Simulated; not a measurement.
# Nb2GaP3: what a guessed cell relaxes into, part 2 of 3

Where does this trial cell of Nb2GaP3 go when cell and atoms are let free?

DFT PBE, scalar-relativistic, plane waves, PAW. The steps go on from the part before.

### Step 4. Coarse relaxation, continued

The end of the coarse run is made exact in the group found at a tolerance of 0.06 Å and reduced to its primitive cell.

input.yaml reads:

```yaml
crystal:
  lattice:
    - [4.1545367023, 0.0, 0.0]
    - [-2.0772683511, 3.5979343251, 0.0]
    - [0.0, 0.0, 6.5297701764]
  atoms:
    - { symbol: Nb, position: [0.3333333333, 0.6666666667, 0.2961354023] }
    - { symbol: Nb, position: [0.3333333333, 0.6666666667, 0.7038645977] }
    - { symbol: Ga, position: [0.6666666667, 0.3333333333, 0.0] }
    - { symbol: P, position: [0.6666666667, 0.3333333333, 0.5] }
    - { symbol: P, position: [0.0, 0.0, 0.0] }
    - { symbol: P, position: [0.0, 0.0, 0.5] }
basis:
  ecutwfc: 420
kpoints:
  mp_grid: { grid: [6, 6, 4] }
hamiltonian:
  xc: pbe
scf:
  occupations: { method: gaussian, width: 0.1 }
  lower_state_search: "off"
output:
  forces: true
  stress: true
  eigenvalues: true
relax:
  adjacent_minimum: "off"
  f_tol: 0.04
  max_steps: 70
  cell: { stress_tol: 0.4 }
```

Started as:

```sh
$ dft run input.yaml --threads 1 --pin off --max-ram 2560MiB --backend cpu --events-out ev --progress --plain --runs-dir out
```

Log:

```text
Warning: RAYON_NUM_THREADS=1 ignored (pool sized by the plan → 1); use --threads N
Engine: dft, aarch64-unknown-linux-gnu
Pseudopotentials: kind: paw
Pseudopotential: Nb, paw, valence charge 13, recommended cutoff 420 eV (normal), Nb.paw
Pseudopotential: Ga, paw, valence charge 13, recommended cutoff 420 eV (normal), Ga.paw
Pseudopotential: P, paw, valence charge 5, recommended cutoff 420 eV (normal), P.paw
Functional definition: PBE
  parameter kappa = 0.804
  parameter beta = 0.06672455060314922
  exchange = pbe_x(kappa = kappa, mu = beta*pi^2/3)
  correlation = pbe_c(beta = beta)
Crystal: 6 atoms, lattice volume = 97.605 Å³
Basis set: ecut = 420 eV, 1899 PW (Γ), exchange–correlation on 60×60×90 points (8 copies of the dense FFT grid, shifted against one another)
Bands: 33, of which v1, the nominal top of the filled ones, is band 27 counted from 1 (26 counted from 0)
Symmetry: 12 space group operations
Space group: P-6m2 (ITA 187), of the structure as read, at distance tolerance 4.6e-5 Å
k-points: 21 of 144 (time reversal used)
Non-local potential: Nb, projectors of the file, l = 0: 3, l = 1: 2, l = 2: 2, l = 3: 1
Non-local potential: Ga, projectors of the file, l = 0: 2, l = 1: 2, l = 2: 3, l = 3: 1
Non-local potential: P, projectors of the file, l = 0: 2, l = 1: 2, l = 2: 2
PAW form: soft (Blöchl's): semilocal exchange-correlation on the pseudo side does not see the compensation charge
PAW one-centre angular grid: Nb, 590 points (default); XC on 64 Gauss nodes
PAW one-centre angular grid: Ga, 590 points (default); XC on 64 Gauss nodes
PAW one-centre angular grid: P, 110 points (default); XC on 64 Gauss nodes
Initial density: superposition of atomic densities (neutral atoms: chi_scale 0, normalization atom), corrected by the library's trained network
Initial wavefunctions: pseudopotential atomic-orbital guess
Functional: x = pbe(κ = 0.804, μ = 0.2195149727645171), c = pbe(β = 0.06672455060314922)
SCF iter   1: F=—  HF=-15153.962826 eV  |F-HF|=—  |Δ(HF+E_count)|=         —  Δρ=8.40e-3  dr2=7.14e-2  ethr=1.77e-3  ⟨swp⟩=6.6  Hψ=3169  notcnv=0
preconditioner: auto → Kerker (q_TF=auto, 2.472 Å⁻¹)  [metal: Δε(μ)=0.027 eV  Ē_g=9.183 eV  σ=0.100 eV  W_gap=0.15  n_scr=22 (ndim 8)  ℏωp=23.2 eV  f_vac=0.000  D(μ)=3.43/eV (n_scr^D=22)]
SCF iter   2: F=—  HF=-15153.955706 eV  |F-HF|=—  |Δ(HF+E_count)|=   7.12e-3  Δρ=4.71e-3  dr2=2.45e-2  ethr=1.32e-4  ⟨swp⟩=1.1  Hψ=866  notcnv=0
SCF iter   3: F=—  HF=-15153.953156 eV  |F-HF|=—  |Δ(HF+E_count)|=   2.55e-3  Δρ=7.53e-4  dr2=6.83e-4  ethr=4.54e-5  ⟨swp⟩=2.1  Hψ=845  notcnv=0
SCF iter   4: F=—  HF=-15153.952867 eV  |F-HF|=—  |Δ(HF+E_count)|=   2.88e-4  Δρ=3.90e-4  dr2=1.47e-4  ethr=1.26e-6  ⟨swp⟩=2.0  Hψ=1082  notcnv=0
SCF iter   5: F=—  HF=-15153.952809 eV  |F-HF|=—  |Δ(HF+E_count)|=   5.81e-5  Δρ=1.44e-4  dr2=2.13e-5  ethr=2.72e-7  ⟨swp⟩=2.0  Hψ=1014  notcnv=0
SCF iter   6: F=—  HF=-15153.952806 eV  |F-HF|=—  |Δ(HF+E_count)|=   2.63e-6  Δρ=2.93e-5  dr2=9.93e-7  ethr=3.95e-8  ⟨swp⟩=2.1  Hψ=882  notcnv=0
SCF iter   7: F=-15153.952806 eV  HF=-15153.952806 eV  |F-HF|=1.07e-8  |Δ(HF+E_count)|=  1.89e-10  Δρ=5.69e-6  dr2=4.20e-8  ethr=1.85e-10  ⟨swp⟩=6.9  Hψ=3312  notcnv=0
SCF 1 converged in 7 iterations: F = -15153.952806 eV  dr2 = 4.20e-8
relax step   1: F+E_penalty+E_count = -15153.95280637 eV  Δ(F+E_penalty+E_count) = +0.000e0 eV  max|allowed force component| = 2.419e-1 eV/Å  Δτ_max = 0.0000 Å  P = -0.496 GPa  Ω = 97.605 Å³  (7 SCF iters, dr2 threshold 1.00e-7 eV, accepted)
Crystal: 6 atoms, lattice volume = 94.127 Å³
Basis set: ecut = 420 eV, 1791 PW (Γ), exchange–correlation on 60×60×90 points (8 copies of the dense FFT grid, shifted against one another)
Initial density: handed on by an earlier stage of this run
Initial wavefunctions: those handed on with the density
iter 1 solved again at ethr=1.33e-4 eV; its pass at ethr=3.10e-3 eV (dr2=7.20e-2 eV) is discarded
SCF iter   1: F=—  HF=-15153.990955 eV  |F-HF|=—  |Δ(HF+E_count)|=         —  Δρ=6.54e-3  dr2=7.32e-2  ethr=1.33e-4  ⟨swp⟩=1.0  Hψ=3952  notcnv=0
preconditioner: auto → Kerker (q_TF=auto, 2.487 Å⁻¹)  [metal: Δε(μ)=0.074 eV  Ē_g=9.295 eV  σ=0.100 eV  W_gap=0.40  n_scr=22 (ndim 8)  ℏωp=23.6 eV  f_vac=0.000  D(μ)=2.45/eV (n_scr^D=22)]
SCF iter   2: F=—  HF=-15153.985043 eV  |F-HF|=—  |Δ(HF+E_count)|=   5.91e-3  Δρ=3.79e-3  dr2=3.09e-2  ethr=1.33e-4  ⟨swp⟩=1.0  Hψ=693  notcnv=0
SCF iter   3: F=—  HF=-15153.980492 eV  |F-HF|=—  |Δ(HF+E_count)|=   4.55e-3  Δρ=5.54e-4  dr2=4.25e-4  ethr=5.73e-5  ⟨swp⟩=2.0  Hψ=843  notcnv=0
SCF iter   4: F=—  HF=-15153.980508 eV  |F-HF|=—  |Δ(HF+E_count)|=   1.61e-5  Δρ=5.01e-4  dr2=1.77e-4  ethr=7.87e-7  ⟨swp⟩=2.1  Hψ=1102  notcnv=0
SCF iter   5: F=—  HF=-15153.980343 eV  |F-HF|=—  |Δ(HF+E_count)|=   1.66e-4  Δρ=1.31e-4  dr2=9.28e-6  ethr=3.28e-7  ⟨swp⟩=2.0  Hψ=1087  notcnv=0
SCF iter   6: F=-15153.980342 eV  HF=-15153.980342 eV  |F-HF|=7.72e-7  |Δ(HF+E_count)|=   1.03e-7  Δρ=3.08e-5  dr2=5.58e-7  ethr=1.11e-9  ⟨swp⟩=5.3  Hψ=3765  notcnv=0
SCF 2 converged in 6 iterations: F = -15153.980342 eV  dr2 = 5.58e-7
relax step   2: F+E_penalty+E_count = -15153.98034171 eV  Δ(F+E_penalty+E_count) = -2.754e-2 eV  max|allowed force component| = 1.898e-1 eV/Å  Δτ_max = 0.0649 Å  P = +1.798 GPa  Ω = 94.127 Å³  energy of the carried Pulay correction = +7.795e-4 eV  (6 SCF iters, dr2 threshold 6.00e-7 eV, accepted)
Crystal: 6 atoms, lattice volume = 94.843 Å³
Basis set: ecut = 420 eV, 1839 PW (Γ), exchange–correlation on 60×60×90 points (8 copies of the dense FFT grid, shifted against one another)
iter 1 solved again at ethr=4.48e-5 eV; its pass at ethr=3.10e-3 eV (dr2=2.42e-2 eV) is discarded
SCF iter   1: F=—  HF=-15153.978070 eV  |F-HF|=—  |Δ(HF+E_count)|=         —  Δρ=3.68e-3  dr2=2.42e-2  ethr=4.48e-5  ⟨swp⟩=1.3  Hψ=2914  notcnv=0
preconditioner: auto → Kerker (q_TF=auto, 2.484 Å⁻¹)  [metal: Δε(μ)=0.063 eV  Ē_g=9.251 eV  σ=0.100 eV  W_gap=0.34  n_scr=22 (ndim 8)  ℏωp=23.5 eV  f_vac=0.000  D(μ)=2.35/eV (n_scr^D=22)]
SCF iter   2: F=—  HF=-15153.976108 eV  |F-HF|=—  |Δ(HF+E_count)|=   1.96e-3  Δρ=2.11e-3  dr2=9.83e-3  ethr=4.48e-5  ⟨swp⟩=1.0  Hψ=693  notcnv=0
SCF iter   3: F=—  HF=-15153.974663 eV  |F-HF|=—  |Δ(HF+E_count)|=   1.45e-3  Δρ=2.59e-4  dr2=1.31e-4  ethr=1.82e-5  ⟨swp⟩=2.0  Hψ=822  notcnv=0
SCF iter   4: F=—  HF=-15153.974649 eV  |F-HF|=—  |Δ(HF+E_count)|=   1.39e-5  Δρ=9.79e-5  dr2=9.12e-6  ethr=2.42e-7  ⟨swp⟩=2.0  Hψ=1093  notcnv=0
SCF iter   5: F=—  HF=-15153.974646 eV  |F-HF|=—  |Δ(HF+E_count)|=   2.57e-6  Δρ=5.60e-5  dr2=1.84e-6  ethr=1.69e-8  ⟨swp⟩=2.5  Hψ=1110  notcnv=0
SCF iter   6: F=-15153.974644 eV  HF=-15153.974645 eV  |F-HF|=4.75e-7  |Δ(HF+E_count)|=   1.67e-6  Δρ=2.12e-5  dr2=2.90e-7  ethr=1.11e-9  ⟨swp⟩=6.8  Hψ=3131  notcnv=0
SCF 3 converged in 6 iterations: F = -15153.974644 eV  dr2 = 2.90e-7
relax step   3: F+E_penalty+E_count = -15153.97464428 eV  Δ(F+E_penalty+E_count) = +5.697e-3 eV  max|allowed force component| = 3.816e-1 eV/Å  Δτ_max = 0.0309 Å  P = +0.012 GPa  Ω = 94.843 Å³  energy of the carried Pulay correction = +6.169e-4 eV  (6 SCF iters, dr2 threshold 6.00e-7 eV, rejected (line search))
Crystal: 6 atoms, lattice volume = 94.791 Å³
Basis set: ecut = 420 eV, 1851 PW (Γ), exchange–correlation on 60×60×90 points (8 copies of the dense FFT grid, shifted against one another)
iter 1 solved again at ethr=1.06e-5 eV; its pass at ethr=3.10e-3 eV (dr2=5.73e-3 eV) is discarded
SCF iter   1: F=—  HF=-15153.988729 eV  |F-HF|=—  |Δ(HF+E_count)|=         —  Δρ=2.10e-3  dr2=6.20e-3  ethr=1.06e-5  ⟨swp⟩=2.0  Hψ=3430  notcnv=0
preconditioner: auto → Kerker (q_TF=auto, 2.484 Å⁻¹)  [metal: Δε(μ)=0.037 eV  Ē_g=9.221 eV  σ=0.100 eV  W_gap=0.21  n_scr=22 (ndim 8)  ℏωp=23.5 eV  f_vac=0.000  D(μ)=2.38/eV (n_scr^D=22)]
SCF iter   2: F=—  HF=-15153.988197 eV  |F-HF|=—  |Δ(HF+E_count)|=   5.32e-4  Δρ=1.18e-3  dr2=2.20e-3  ethr=1.06e-5  ⟨swp⟩=1.1  Hψ=696  notcnv=0
SCF iter   3: F=—  HF=-15153.987863 eV  |F-HF|=—  |Δ(HF+E_count)|=   3.34e-4  Δρ=2.32e-4  dr2=1.33e-4  ethr=4.08e-6  ⟨swp⟩=2.6  Hψ=1037  notcnv=0
SCF iter   4: F=—  HF=-15153.987829 eV  |F-HF|=—  |Δ(HF+E_count)|=   3.41e-5  Δρ=1.09e-4  dr2=1.75e-5  ethr=2.46e-7  ⟨swp⟩=2.0  Hψ=1094  notcnv=0
SCF iter   5: F=—  HF=-15153.987824 eV  |F-HF|=—  |Δ(HF+E_count)|=   4.72e-6  Δρ=6.17e-5  dr2=1.68e-6  ethr=3.24e-8  ⟨swp⟩=2.0  Hψ=1104  notcnv=0
SCF iter   6: F=—  HF=-15153.987825 eV  |F-HF|=—  |Δ(HF+E_count)|=   9.43e-7  Δρ=8.72e-6  dr2=1.50e-7  ethr=3.11e-9  ⟨swp⟩=2.2  Hψ=1130  notcnv=0
SCF iter   7: F=-15153.987825 eV  HF=-15153.987825 eV  |F-HF|=2.33e-9  |Δ(HF+E_count)|=   4.33e-8  Δρ=1.27e-6  dr2=2.26e-9  ethr=7.11e-12  ⟨swp⟩=4.1  Hψ=3616  notcnv=0
SCF 4 converged in 7 iterations: F = -15153.987825 eV  dr2 = 2.26e-9
relax step   4: F+E_penalty+E_count = -15153.98782475 eV  Δ(F+E_penalty+E_count) = -7.483e-3 eV  max|allowed force component| = 3.031e-2 eV/Å  Δτ_max = 0.0137 Å  P = +0.463 GPa  Ω = 94.791 Å³  energy of the carried Pulay correction = +6.286e-4 eV  (7 SCF iters, accepted)
Crystal: 6 atoms, lattice volume = 94.959 Å³
iter 1 solved again at ethr=2.40e-6 eV; its pass at ethr=3.10e-3 eV (dr2=1.29e-3 eV) is discarded
SCF iter   1: F=—  HF=-15153.989706 eV  |F-HF|=—  |Δ(HF+E_count)|=         —  Δρ=6.95e-4  dr2=1.28e-3  ethr=2.40e-6  ⟨swp⟩=2.2  Hψ=3437  notcnv=0
preconditioner: auto → Kerker (q_TF=auto, 2.483 Å⁻¹)  [metal: Δε(μ)=0.053 eV  Ē_g=9.216 eV  σ=0.100 eV  W_gap=0.29  n_scr=22 (ndim 8)  ℏωp=23.5 eV  f_vac=0.000  D(μ)=2.50/eV (n_scr^D=22)]
SCF iter   2: F=—  HF=-15153.989589 eV  |F-HF|=—  |Δ(HF+E_count)|=   1.17e-4  Δρ=4.06e-4  dr2=4.81e-4  ethr=2.36e-6  ⟨swp⟩=1.0  Hψ=693  notcnv=0
SCF iter   3: F=—  HF=-15153.989522 eV  |F-HF|=—  |Δ(HF+E_count)|=   6.69e-5  Δρ=1.59e-4  dr2=4.10e-5  ethr=8.90e-7  ⟨swp⟩=2.0  Hψ=1092  notcnv=0
SCF iter   4: F=—  HF=-15153.989501 eV  |F-HF|=—  |Δ(HF+E_count)|=   2.15e-5  Δρ=5.66e-5  dr2=6.05e-6  ethr=7.59e-8  ⟨swp⟩=2.0  Hψ=1080  notcnv=0
SCF iter   5: F=—  HF=-15153.989500 eV  |F-HF|=—  |Δ(HF+E_count)|=   8.83e-7  Δρ=2.54e-5  dr2=7.94e-7  ethr=1.12e-8  ⟨swp⟩=2.0  Hψ=1137  notcnv=0
SCF iter   6: F=-15153.989499 eV  HF=-15153.989499 eV  |F-HF|=2.97e-8  |Δ(HF+E_count)|=   1.86e-7  Δρ=4.78e-6  dr2=2.95e-8  ethr=1.11e-9  ⟨swp⟩=5.5  Hψ=2862  notcnv=0
SCF 5 converged in 6 iterations: F = -15153.989499 eV  dr2 = 2.95e-8
relax step   5: F+E_penalty+E_count = -15153.98949944 eV  Δ(F+E_penalty+E_count) = -1.675e-3 eV  max|allowed force component| = 2.102e-2 eV/Å  Δτ_max = 0.0053 Å  P = +0.058 GPa  Ω = 94.959 Å³  energy of the carried Pulay correction = +5.905e-4 eV  (6 SCF iters, dr2 threshold 6.00e-7 eV, accepted)
Initial wavefunctions: pseudopotential atomic-orbital guess (no wavefunctions were taken with the density)
iter 1 solved again at ethr=4.50e-7 eV; its pass at ethr=3.10e-3 eV (dr2=2.43e-4 eV) is discarded
SCF iter   1: F=—  HF=-15153.988993 eV  |F-HF|=—  |Δ(HF+E_count)|=         —  Δρ=7.24e-5  dr2=4.84e-7  ethr=4.50e-7  ⟨swp⟩=3.1  Hψ=4722  notcnv=0
preconditioner: auto → Kerker (q_TF=auto, 2.483 Å⁻¹)  [metal: Δε(μ)=0.057 eV  Ē_g=9.213 eV  σ=0.100 eV  W_gap=0.31  n_scr=22 (ndim 8)  ℏωp=23.5 eV  f_vac=0.000  D(μ)=2.50/eV (n_scr^D=22)]
SCF iter   2: F=—  HF=-15153.989002 eV  |F-HF|=—  |Δ(HF+E_count)|=   9.92e-6  Δρ=4.08e-5  dr2=2.80e-7  ethr=8.96e-10  ⟨swp⟩=2.0  Hψ=1099  notcnv=0
SCF iter   3: F=—  HF=-15153.989004 eV  |F-HF|=—  |Δ(HF+E_count)|=   2.06e-6  Δρ=7.82e-6  dr2=6.35e-9  ethr=5.19e-10  ⟨swp⟩=2.0  Hψ=1079  notcnv=0
iter 4 did not close the SCF: its close was put off for the readings that it lacked (scf_convergence_deferred on its scf_iter line)
SCF iter   4: F=-15153.989005 eV  HF=-15153.989005 eV  |F-HF|=2.97e-9  |Δ(HF+E_count)|=   5.24e-8  Δρ=1.82e-6  dr2=1.66e-9  ethr=1.18e-11  ⟨swp⟩=2.0  Hψ=1225  notcnv=0
iter 5 did not close the SCF: its close was put off for the readings that it lacked (scf_convergence_deferred on its scf_iter line)
SCF iter   5: F=-15153.989005 eV  HF=-15153.989005 eV  |F-HF|=1.82e-12  |Δ(HF+E_count)|=   4.13e-9  Δρ=3.67e-7  dr2=9.96e-11  ethr=3.07e-12  ⟨swp⟩=2.0  Hψ=1083  notcnv=0
SCF iter   6: F=-15153.989005 eV  HF=-15153.989005 eV  |F-HF|=5.46e-12  |Δ(HF+E_count)|=  8.19e-11  Δρ=6.31e-8  dr2=2.27e-12  ethr=1.00e-12  ⟨swp⟩=2.8  Hψ=2060  notcnv=0
SCF 6 converged in 6 iterations: F = -15153.989005 eV  dr2 = 2.27e-12
relax step   6: F+E_penalty+E_count = -15153.98900455 eV  Δ(F+E_penalty+E_count) = +4.949e-4 eV  max|allowed force component| = 2.091e-2 eV/Å  Δτ_max = 0.0000 Å  P = +0.055 GPa  Ω = 94.959 Å³  stress off target by 2.48e-1 GPa  SCF on the basis re-selected at this cell (its energy is not comparable with the rows above)  (6 SCF iters)
basis re-selected at this cell: Δ(F+E_penalty+E_count) = +4.949e-4 eV, ΔP = -0.004 GPa vs the last step (what re-selecting the basis moved, of the pressure what is left beyond the Pulay correction that the steps carried, after the strain that the cell walked since its last selection, with what the two solves' SCF thresholds leave and, on support functions, any second-order correction that the steps lacked; it is no measure of the basis error at this ecutwfc). This SCF's stress stands 2.48e-1 GPa from its target on what of the cell is left free (relax.cell.stress_tol is 4.00e-1 GPa) and its largest allowed force component is 2.09e-2 eV/Å (relax.f_tol is 4.00e-2 eV/Å): within both
SCF converged after 6 iterations
Free energy (F): -15153.989005 eV
Harris-Foulkes:  -15153.989005 eV  (|F-HF|=5.46e-12)
Internal energy: -15153.976524 eV  (E = F + TS)
E sigma→0 (E₀):  -15153.982764 eV
Entropy (-TS):   -0.012481 eV (-2.080 meV/atom)
Fermi energy:    14.357942 eV
--- Per-component energies (eV) ---
  E_band       = -119.297454
  E_kinetic    = 1119.215733
  E_local      = -3646.963267  (includes V_loc(G=0)·N_el)
  E_nonlocal   = 765.790678
  E_hartree    = 1478.525595
  E_xc         = -607.035313
  E_vxc        = -669.676712  (∫ρ·V_xc dr)
  E_paw        = -9841.577565  (= ΣΔE_a)
  E_vpaw       = -644.715009  (= ΣTr[D̂ρ^β])
  E_aug_tail   = -0.000092  (compensation charges beyond the density's cutoff)
  E_ewald      = -4421.932292
  E_smearing   = -0.012481  (= −TS)
  E_closure    = 0.000000  (closes the sum)
  Σ components = -15153.989005   (vs F -15153.989005, Δ=0.00e0)
--- Forces (eV/Å), atoms counted from 1 ---
  atom   1  Nb    -0.00000000    -0.00000000     0.02090733
  atom   2  Nb    -0.00000000    -0.00000000    -0.02090733
  atom   3  Ga     0.00000000     0.00000000     0.00000000
  atom   4  P      0.00000000     0.00000000     0.00000000
  atom   5  P      0.00000000    -0.00000000     0.00000000
  atom   6  P     -0.00000000    -0.00000000     0.00000000
  max |Σ_I F_I| component: 5.51e-16 eV/Å
--- Stress (GPa, compression-positive) ---
        0.206205      -0.000000       0.000000
       -0.000000       0.206205       0.000000
        0.000000       0.000000      -0.248462
  P = ⅓ Tr σ = 0.0546 GPa (0.546 kbar)
--- Band table (eV; the first three rows and the last of 21) ---
  k-point 0: bands = ["-40.9768", "-40.8833", "-17.3867", "-17.0969", "-17.0969", "-16.9965", "-16.9965", "-16.6237", "-0.7912", "-0.7717", "-0.7717", "-0.6842", "-0.6842", "-0.2898", "2.3973", "6.8748", "8.0999", "8.1626", "8.1626", "10.6690", "10.6690", "11.5883", "11.5883", "11.8228", "12.6572", "13.1874", "13.1874", "13.2151", "14.6982", "14.7269", "14.7269", "15.7484", "15.7484"]
  k-point 1: bands = ["-40.9751", "-40.8850", "-17.3589", "-17.0939", "-17.0939", "-16.9996", "-16.9996", "-16.6550", "-0.7903", "-0.7716", "-0.7716", "-0.6844", "-0.6844", "-0.1854", "2.0878", "7.5856", "8.1458", "8.2344", "8.2344", "10.7680", "10.7680", "11.1004", "11.1004", "11.3750", "11.9879", "13.4672", "13.6795", "13.6795", "14.2881", "14.2881", "15.0578", "16.7396", "16.7396"]
  k-point 2: bands = ["-40.9733", "-40.8868", "-17.3283", "-17.0907", "-17.0907", "-17.0029", "-17.0029", "-16.6891", "-0.7893", "-0.7714", "-0.7714", "-0.6846", "-0.6846", "-0.0598", "1.7884", "8.1436", "8.3163", "8.3163", "8.7971", "10.1091", "10.6687", "10.6687", "10.9850", "10.9850", "11.8352", "13.3299", "13.3299", "13.5244", "15.1902", "15.1902", "15.7604", "16.1001", "16.1001"]
  k-point 20: bands = ["-40.9715", "-40.8852", "-17.3171", "-17.1231", "-17.1227", "-17.0281", "-17.0279", "-16.6828", "-0.8225", "-0.7339", "-0.6999", "-0.6934", "-0.6884", "2.2935", "2.3407", "3.3290", "6.0310", "7.0633", "8.5227", "10.4646", "10.9284", "10.9571", "11.1900", "13.5202", "13.5298", "14.3180", "14.3746", "15.2751", "15.6200", "15.7120", "15.8338", "16.1266", "16.8015"]
--- Relaxed structure (5 steps of the walk, 4 accepted, 1 SCFs on fresh bases) ---
  F+E_penalty+E_count = -15153.98900455 eV   max|allowed force component| = 2.091e-2 eV/Å   (the final SCF, on the basis selected at the relaxed cell)
  cell:  # Å, volume = 94.9593 Å³
    - [4.178013889658192, -2.9030690323543744e-11, 0.0]
    - [-2.089006944803955, 3.618266165822745, 0.0]
    - [0.0, 0.0, 6.281554027767219]
  atoms:
    - { symbol: Nb, position: [0.33333333333333337, 0.6666666666666667, 0.28328782580206036] }
    - { symbol: Nb, position: [0.33333333333333337, 0.6666666666666667, 0.7167121741979394] }
    - { symbol: Ga, position: [0.6666666666666667, 0.3333333333333333, 0.0] }
    - { symbol: P, position: [0.6666666666666667, 0.3333333333333333, 0.5] }
    - { symbol: P, position: [-3.5988511105284446e-34, -3.7072389629378806e-33, 0.0] }
    - { symbol: P, position: [-1.3997149444654864e-33, 1.4683238646819626e-34, 0.5] }
```

Run time: 48 s. Hardware: 1 thread of Arm Neoverse V1, shared host; peak memory 0.35 GiB.

Step by step:

| step | energy from step 1 (eV/cell) | largest force component (eV/Å) | pressure (GPa) | volume (Å³) |
| --- | --- | --- | --- | --- |
| 1 | 0.0000 | 0.2419 | -0.50 | 97.61 |
| 2 | -0.0275 | 0.1898 | 1.80 | 94.13 |
| 3 | -0.0218 | 0.3816 | 0.01 | 94.84 |
| 4 | -0.0350 | 0.0303 | 0.46 | 94.79 |
| 5 | -0.0367 | 0.0210 | 0.06 | 94.96 |
| 6 | -0.0362 | 0.0209 | 0.05 | 94.96 |

Step 1 is the start. Step 6 repeats the geometry before it on a plane-wave basis chosen anew for that cell, so its energy need not be comparable with the rows above. Step 3 was tried and not accepted.

|  | before | after | change |
| --- | --- | --- | --- |
| a (Å) | 4.155 | 4.178 | +0.6 % |
| b (Å) | 4.155 | 4.178 | +0.6 % |
| c (Å) | 6.530 | 6.282 | -3.8 % |
| volume (Å³/atom) | 16.27 | 15.83 | -2.7 % |
| shortest distance (Å) | 2.399 | 2.412 | +0.6 % |
| space group (0.01 Å) | P-6m2 | P-6m2 | same |

The run keeps the 12 symmetry operations of the start, so it could not have lowered the symmetry.

### Step 5. Spin check on a coarse mesh

input.yaml reads:

```yaml
crystal:
  lattice:
    - [4.1780138897, 0.0, 0.0]
    - [-2.0890069448, 3.6182661658, 0.0]
    - [0.0, 0.0, 6.2815540278]
  atoms:
    - { symbol: Nb, position: [0.3333333333, 0.6666666667, 0.2832878258], spin: 1.0 }
    - { symbol: Nb, position: [0.3333333333, 0.6666666667, 0.7167121742], spin: 1.0 }
    - { symbol: Ga, position: [0.6666666667, 0.3333333333, 0.0] }
    - { symbol: P, position: [0.6666666667, 0.3333333333, 0.5] }
    - { symbol: P, position: [0.0, 0.0, 0.0] }
    - { symbol: P, position: [0.0, 0.0, 0.5] }
basis:
  ecutwfc: 420
kpoints:
  mp_grid: { grid: [6, 6, 4] }
hamiltonian:
  xc: pbe
scf:
  occupations: { method: gaussian, width: 0.1 }
  lower_state_search: "off"
output:
  forces: true
  stress: true
  eigenvalues: true
  populations: true
magnetization:
  spin_polarized: true
```

Started as:

```sh
$ dft run input.yaml --threads 1 --pin off --max-ram 2560MiB --backend cpu --events-out ev --progress --plain --runs-dir out
```

Log, shortened:

```text
[...]
SCF converged after 15 iterations
Magnetization: 0.0000 μB (27.0000 up, 27.0000 down)
Absolute magnetization: 0.0000 μB (∫|ρ↑−ρ↓|, with the PAW one-centre terms)
Spin contamination: 0.0000 ħ² per cell (⟨S²⟩ above its minimum at these occupations)
[...]
        0.000000       0.206207       0.000000
        0.000000       0.000000      -0.248449
  P = ⅓ Tr σ = 0.0547 GPa (0.547 kbar)
--- Band table (eV; the first three rows and the last of 42) ---
[...]
--- Löwdin populations: 6 sites ---
  site symbol       q [e]    m [muB]
     0     Nb     12.7558     0.0000
     1     Nb     12.7558     0.0000
     2     Ga     13.3599     0.0000
     3      P      4.8386    -0.0000
     4      P      4.9917    -0.0000
     5      P      4.8650     0.0000
  spilling = 0.008021 (of n_electrons = 54.000000)
```

It took 31 s on 1 thread of Arm Neoverse V1, shared host; peak memory 0.38 GiB.

By site:

| atom | Löwdin electrons |
| --- | --- |
| Nb1 | 12.76 |
| Nb2 | 12.76 |
| Ga3 | 13.36 |
| P4 | 4.84 |
| P5 | 4.99 |
| P6 | 4.87 |

The Löwdin counts miss 0.43 of the 54 electrons, which the atomic orbitals do not span, so they are no charges.

The same cell is solved with trial moments on Nb. The largest site moment that stays is 0.00 μB and the cell's total 0.00 μB. The workflow keeps spin only above 0.25 μB on a site, so the next run goes without spin.

(Part 2 of 3 ends here.)
